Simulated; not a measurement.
# BiSe: the cost of one run

Computed with an electronic-structure code (DFT PBEsol, scalar-relativistic, plane waves, PAW, unless a step's input says otherwise).

### Step 1. The starting structure

The structure is cubic, space group Fm-3m (No. 225). The conventional cell has a = 6.061 Å, b = 6.061 Å, c = 6.061 Å, α = 90.00°, β = 90.00°, γ = 90.00°. Bi (site symmetry m-3m) is surrounded by 6 Se at 3.03 Å. Se (site symmetry m-3m) is surrounded by 6 Bi at 3.03 Å.

Coordinates:

```
Bi Se
1.0
     0.00000    3.03071    3.03071
     3.03071    0.00000    3.03071
     3.03071    3.03071    0.00000
Bi Se
1 1
Direct
  0.00000 0.00000 0.00000
  0.50000 0.50000 0.50000
```

It goes back to an entry of the Materials Project, which need not be the stable form.

This cell was relaxed beforehand with the same method: volume 27.84 Å³/atom, gap on the mesh none (metal).

### Step 2. What is varied

The energy is mapped over two homogeneous strains (x along [1 0 0], y along [0 1 0], z along [0 0 1] of the conventional cell).

- engineering shear strain xz: 7 values from −30 to 30 %
- normal strain along z: 7 values from −7.00 to 7.00 %

Nothing else is relaxed (symmetry fixes all fractional coordinates). Energies count from the relaxed crystal. Points are written as (first, second).

### Step 3. Point (0 %, −7.00 %)

Contents of input.yaml:

```yaml
crystal:
  lattice:
    - [0.0, 3.030711091, 2.8185613146]
    - [3.030711091, 0.0, 2.8185613146]
    - [3.030711091, 3.030711091, 0.0]
  atoms:
    - { symbol: Bi, position: [0.0, 0.0, 0.0] }
    - { symbol: Se, position: [0.5, 0.5, 0.5] }
basis:
  ecutwfc: 420
kpoints:
  mp_grid: { grid: [12, 12, 12] }
hamiltonian:
  xc: pbesol
  pseudopotentials: { kind: paw }
scf:
  occupations: { method: gaussian, width: 0.15 }
output:
  forces: true
  stress: true
  eigenvalues: true
```

The run is started by

```console
$ dft run input.yaml --threads 1 --pin off --max-ram 2048MiB --backend cpu --events-out ev --progress --plain --runs-dir out
```

Q: Estimate wall time and peak memory on 1 thread of Arm Neoverse N1, shared host.

About 17 s, with a peak of 0.42 GiB.
